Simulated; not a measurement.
Molecular dynamics of Re₂F₁₁

Input:

```yaml
accuracy: low
crystal:
  lattice:
    - [6.43439, 0.0, 0.0]
    - [0.0, 6.43439, 0.0]
    - [0.0, 0.0, 6.356323]
  atoms:
    - { symbol: Re, position: [0.07132512, 7.422e-05, 0.04214355] }
    - { symbol: F, position: [-0.02795365, 4.735e-05, 0.76449622] }
    - { symbol: F, position: [0.21477434, 0.04503356, 0.28098284] }
    - { symbol: F, position: [-0.18040022, 1.08440019, 0.16131474] }
    - { symbol: F, position: [0.30222982, -0.09908013, -0.0901979] }
    - { symbol: F, position: [1.22849502, 0.25454578, -0.00826183] }
    - { symbol: F, position: [-0.0089503, -0.27300393, 0.07859488] }
    - { symbol: Re, position: [0.44186872, 0.50492574, 0.44363011] }
    - { symbol: F, position: [0.68188488, 0.36883682, 0.4061782] }
    - { symbol: F, position: [0.15892212, 0.45773732, 0.40295928] }
    - { symbol: F, position: [0.42475492, 0.22439876, 0.59422005] }
    - { symbol: F, position: [0.50531501, 0.7781398, 0.35225823] }
    - { symbol: F, position: [0.36173084, 0.60993891, 0.69689045] }
basis:
  ecutwfc: 420.0
kpoints:
  mp_grid: { grid: [2, 2, 2] }
hamiltonian:
  xc: pbe
scf:
  occupations: { method: fermi_dirac, width: 0.05 }
  lower_state_search: "off"
md:
  timestep: 2
  n_steps: 110
  ensemble: nve
  temperature: 1950.0
  initial_velocities: maxwell_boltzmann
  seed: 379218
```

Launched with:

```bash
$ dft run input.yaml --threads 1 --pin off --max-ram 3072MiB --backend cpu --events-out ev --progress --plain --runs-dir out
```

It goes on from the last frame of an earlier run, with new velocities.

Output, in part (one step line in 2):

```
md step     0: t =     0.00 fs  T =  1950.0 K  F+E_penalty+E_count = -30622.14813663 eV  E_kin = 3.024684 eV  conserved = -30619.12345266 eV  (25 SCF iters)
md step     2: t =     4.00 fs  T =  1947.1 K  F+E_penalty+E_count = -30622.13850994 eV  E_kin = 3.020217 eV  conserved = -30619.11829287 eV  (27 SCF iters)
md step     4: t =     8.00 fs  T =  1711.8 K  F+E_penalty+E_count = -30621.76549534 eV  E_kin = 2.655212 eV  conserved = -30619.11028323 eV  (27 SCF iters)
md step     6: t =    12.00 fs  T =  1541.9 K  F+E_penalty+E_count = -30621.50021076 eV  E_kin = 2.391706 eV  conserved = -30619.10850524 eV  (17 SCF iters)
md step     8: t =    16.00 fs  T =  1531.4 K  F+E_penalty+E_count = -30621.48619746 eV  E_kin = 2.375409 eV  conserved = -30619.11078797 eV  (14 SCF iters)
md step    10: t =    20.00 fs  T =  1607.9 K  F+E_penalty+E_count = -30621.60515471 eV  E_kin = 2.494000 eV  conserved = -30619.11115464 eV  (28 SCF iters)
md step    12: t =    24.00 fs  T =  1726.3 K  F+E_penalty+E_count = -30621.78898920 eV  E_kin = 2.677756 eV  conserved = -30619.11123335 eV  (14 SCF iters)
md step    14: t =    28.00 fs  T =  1853.5 K  F+E_penalty+E_count = -30621.98759242 eV  E_kin = 2.875066 eV  conserved = -30619.11252604 eV  (14 SCF iters)
md step    16: t =    32.00 fs  T =  1927.3 K  F+E_penalty+E_count = -30622.10313842 eV  E_kin = 2.989488 eV  conserved = -30619.11365032 eV  (11 SCF iters)
md step    18: t =    36.00 fs  T =  1888.1 K  F+E_penalty+E_count = -30622.04507887 eV  E_kin = 2.928694 eV  conserved = -30619.11638504 eV  (12 SCF iters)
md step    20: t =    40.00 fs  T =  1648.1 K  F+E_penalty+E_count = -30621.67523542 eV  E_kin = 2.556357 eV  conserved = -30619.11887889 eV  (22 SCF iters)
md step    22: t =    44.00 fs  T =  1207.2 K  F+E_penalty+E_count = -30620.98182652 eV  E_kin = 1.872498 eV  conserved = -30619.10932882 eV  (17 SCF iters)
md step    24: t =    48.00 fs  T =   975.4 K  F+E_penalty+E_count = -30620.61022146 eV  E_kin = 1.512981 eV  conserved = -30619.09724048 eV  (13 SCF iters)
md step    26: t =    52.00 fs  T =  1322.8 K  F+E_penalty+E_count = -30621.16305997 eV  E_kin = 2.051896 eV  conserved = -30619.11116442 eV  (17 SCF iters)
md step    28: t =    56.00 fs  T =  1812.0 K  F+E_penalty+E_count = -30621.93249956 eV  E_kin = 2.810657 eV  conserved = -30619.12184212 eV  (16 SCF iters)
md step    30: t =    60.00 fs  T =  1997.0 K  F+E_penalty+E_count = -30622.21626292 eV  E_kin = 3.097575 eV  conserved = -30619.11868763 eV  (28 SCF iters)
md step    32: t =    64.00 fs  T =  1898.9 K  F+E_penalty+E_count = -30622.05982851 eV  E_kin = 2.945427 eV  conserved = -30619.11440152 eV  (15 SCF iters)
md step    34: t =    68.00 fs  T =  1672.6 K  F+E_penalty+E_count = -30621.70435895 eV  E_kin = 2.594366 eV  conserved = -30619.10999338 eV  (17 SCF iters)
md step    36: t =    72.00 fs  T =  1492.7 K  F+E_penalty+E_count = -30621.42198662 eV  E_kin = 2.315430 eV  conserved = -30619.10655633 eV  (12 SCF iters)
md step    38: t =    76.00 fs  T =  1491.5 K  F+E_penalty+E_count = -30621.42056094 eV  E_kin = 2.313571 eV  conserved = -30619.10699016 eV  (16 SCF iters)
md step    40: t =    80.00 fs  T =  1653.7 K  F+E_penalty+E_count = -30621.67564682 eV  E_kin = 2.565065 eV  conserved = -30619.11058163 eV  (21 SCF iters)
md step    42: t =    84.00 fs  T =  1843.9 K  F+E_penalty+E_count = -30621.97301832 eV  E_kin = 2.860048 eV  conserved = -30619.11297056 eV  (12 SCF iters)
md step    44: t =    88.00 fs  T =  1961.0 K  F+E_penalty+E_count = -30622.15406024 eV  E_kin = 3.041681 eV  conserved = -30619.11237971 eV  (10 SCF iters)
md step    46: t =    92.00 fs  T =  2004.1 K  F+E_penalty+E_count = -30622.22113667 eV  E_kin = 3.108614 eV  conserved = -30619.11252303 eV  (10 SCF iters)
md step    48: t =    96.00 fs  T =  1966.8 K  F+E_penalty+E_count = -30622.16545544 eV  E_kin = 3.050791 eV  conserved = -30619.11466417 eV  (13 SCF iters)
md step    50: t =   100.00 fs  T =  1799.9 K  F+E_penalty+E_count = -30621.90702939 eV  E_kin = 2.791926 eV  conserved = -30619.11510332 eV  (29 SCF iters)
md step    52: t =   104.00 fs  T =  1540.2 K  F+E_penalty+E_count = -30621.49904201 eV  E_kin = 2.389109 eV  conserved = -30619.10993336 eV  (17 SCF iters)
md step    54: t =   108.00 fs  T =  1424.2 K  F+E_penalty+E_count = -30621.31254744 eV  E_kin = 2.209131 eV  conserved = -30619.10341615 eV  (18 SCF iters)
md step    56: t =   112.00 fs  T =  1660.5 K  F+E_penalty+E_count = -30621.68707682 eV  E_kin = 2.575578 eV  conserved = -30619.11149856 eV  (13 SCF iters)
md step    58: t =   116.00 fs  T =  1966.5 K  F+E_penalty+E_count = -30622.17254339 eV  E_kin = 3.050327 eV  conserved = -30619.12221633 eV  (17 SCF iters)
md step    60: t =   120.00 fs  T =  1946.3 K  F+E_penalty+E_count = -30622.13818410 eV  E_kin = 3.018905 eV  conserved = -30619.11927916 eV  (30 SCF iters)
md step    62: t =   124.00 fs  T =  1652.8 K  F+E_penalty+E_count = -30621.67381825 eV  E_kin = 2.563683 eV  conserved = -30619.11013476 eV  (18 SCF iters)
md step    64: t =   128.00 fs  T =  1397.4 K  F+E_penalty+E_count = -30621.27335700 eV  E_kin = 2.167502 eV  conserved = -30619.10585496 eV  (16 SCF iters)
md step    66: t =   132.00 fs  T =  1335.6 K  F+E_penalty+E_count = -30621.18115496 eV  E_kin = 2.071716 eV  conserved = -30619.10943851 eV  (15 SCF iters)
md step    68: t =   136.00 fs  T =  1357.7 K  F+E_penalty+E_count = -30621.21824993 eV  E_kin = 2.105956 eV  conserved = -30619.11229380 eV  (15 SCF iters)
md step    70: t =   140.00 fs  T =  1349.1 K  F+E_penalty+E_count = -30621.20411080 eV  E_kin = 2.092586 eV  conserved = -30619.11152489 eV  (20 SCF iters)
md step    72: t =   144.00 fs  T =  1326.3 K  F+E_penalty+E_count = -30621.16587727 eV  E_kin = 2.057180 eV  conserved = -30619.10869687 eV  (13 SCF iters)
md step    74: t =   148.00 fs  T =  1385.6 K  F+E_penalty+E_count = -30621.25600029 eV  E_kin = 2.149217 eV  conserved = -30619.10678345 eV  (11 SCF iters)
md step    76: t =   152.00 fs  T =  1590.0 K  F+E_penalty+E_count = -30621.57490172 eV  E_kin = 2.466212 eV  conserved = -30619.10868932 eV  (11 SCF iters)
md step    78: t =   156.00 fs  T =  1862.5 K  F+E_penalty+E_count = -30622.00376497 eV  E_kin = 2.888917 eV  conserved = -30619.11484817 eV  (13 SCF iters)
md step    80: t =   160.00 fs  T =  1994.7 K  F+E_penalty+E_count = -30622.21345151 eV  E_kin = 3.094050 eV  conserved = -30619.11940158 eV  (21 SCF iters)
md step    82: t =   164.00 fs  T =  1885.4 K  F+E_penalty+E_count = -30622.03664047 eV  E_kin = 2.924474 eV  conserved = -30619.11216681 eV  (13 SCF iters)
md step    84: t =   168.00 fs  T =  1822.9 K  F+E_penalty+E_count = -30621.93166440 eV  E_kin = 2.827515 eV  conserved = -30619.10414893 eV  (14 SCF iters)
md step    86: t =   172.00 fs  T =  2055.5 K  F+E_penalty+E_count = -30622.30341286 eV  E_kin = 3.188332 eV  conserved = -30619.11508045 eV  (16 SCF iters)
md step    88: t =   176.00 fs  T =  2245.5 K  F+E_penalty+E_count = -30622.60515325 eV  E_kin = 3.482974 eV  conserved = -30619.12217907 eV  (12 SCF iters)
md step    90: t =   180.00 fs  T =  2125.0 K  F+E_penalty+E_count = -30622.41095194 eV  E_kin = 3.296187 eV  conserved = -30619.11476495 eV  (19 SCF iters)
md step    92: t =   184.00 fs  T =  1899.4 K  F+E_penalty+E_count = -30622.05497861 eV  E_kin = 2.946262 eV  conserved = -30619.10871653 eV  (13 SCF iters)
md step    94: t =   188.00 fs  T =  1771.9 K  F+E_penalty+E_count = -30621.85903439 eV  E_kin = 2.748462 eV  conserved = -30619.11057247 eV  (12 SCF iters)
md step    96: t =   192.00 fs  T =  1695.9 K  F+E_penalty+E_count = -30621.74236006 eV  E_kin = 2.630503 eV  conserved = -30619.11185738 eV  (12 SCF iters)
md step    98: t =   196.00 fs  T =  1610.7 K  F+E_penalty+E_count = -30621.60901705 eV  E_kin = 2.498394 eV  conserved = -30619.11062282 eV  (11 SCF iters)
md step   100: t =   200.00 fs  T =  1547.9 K  F+E_penalty+E_count = -30621.50958646 eV  E_kin = 2.401054 eV  conserved = -30619.10853290 eV  (19 SCF iters)
md step   102: t =   204.00 fs  T =  1581.3 K  F+E_penalty+E_count = -30621.56026085 eV  E_kin = 2.452796 eV  conserved = -30619.10746494 eV  (9 SCF iters)
md step   104: t =   208.00 fs  T =  1739.5 K  F+E_penalty+E_count = -30621.80901654 eV  E_kin = 2.698118 eV  conserved = -30619.11089812 eV  (11 SCF iters)
md step   106: t =   212.00 fs  T =  1902.0 K  F+E_penalty+E_count = -30622.06664458 eV  E_kin = 2.950263 eV  conserved = -30619.11638179 eV  (15 SCF iters)
md step   108: t =   216.00 fs  T =  1898.5 K  F+E_penalty+E_count = -30622.06058287 eV  E_kin = 2.944821 eV  conserved = -30619.11576157 eV  (13 SCF iters)
md step   110: t =   220.00 fs  T =  1786.9 K  F+E_penalty+E_count = -30621.87903551 eV  E_kin = 2.771623 eV  conserved = -30619.10741293 eV  (30 SCF iters)
```

All steps were run. The conserved energy stayed within 2 meV per atom of its start (net change 1.2 meV per atom), so the integration is sound. A run of 0.22 ps of so small a system gives no equilibrium averages. Limits of this set-up: coarse k mesh, odd electron count without spin, low accuracy level.

Mean squared displacements from the first frame to the last, about the centre of mass: Re 0.29 Å², F 1.72 Å².

Last frame:

```xyz
13
Lattice="6.4344 0.0000 0.0000 0.0000 6.4344 0.0000 0.0000 0.0000 6.3563" Properties=species:S:1:pos:R:3
Re 0.206 0.006 -0.152
F -0.404 -0.293 4.417
F 0.426 0.223 1.728
F -1.597 6.059 -0.157
F 1.877 0.151 -0.710
F 5.977 1.859 0.212
F 0.506 -1.647 0.138
Re 3.146 3.153 3.303
F 3.570 2.645 1.545
F 1.290 2.927 2.985
F 4.883 2.656 4.011
F 3.847 4.907 3.333
F 2.692 3.602 5.005
```

Run time: 16 min on 1 thread of Arm Neoverse V2, with other jobs on the host, peak memory 0.56 GiB.
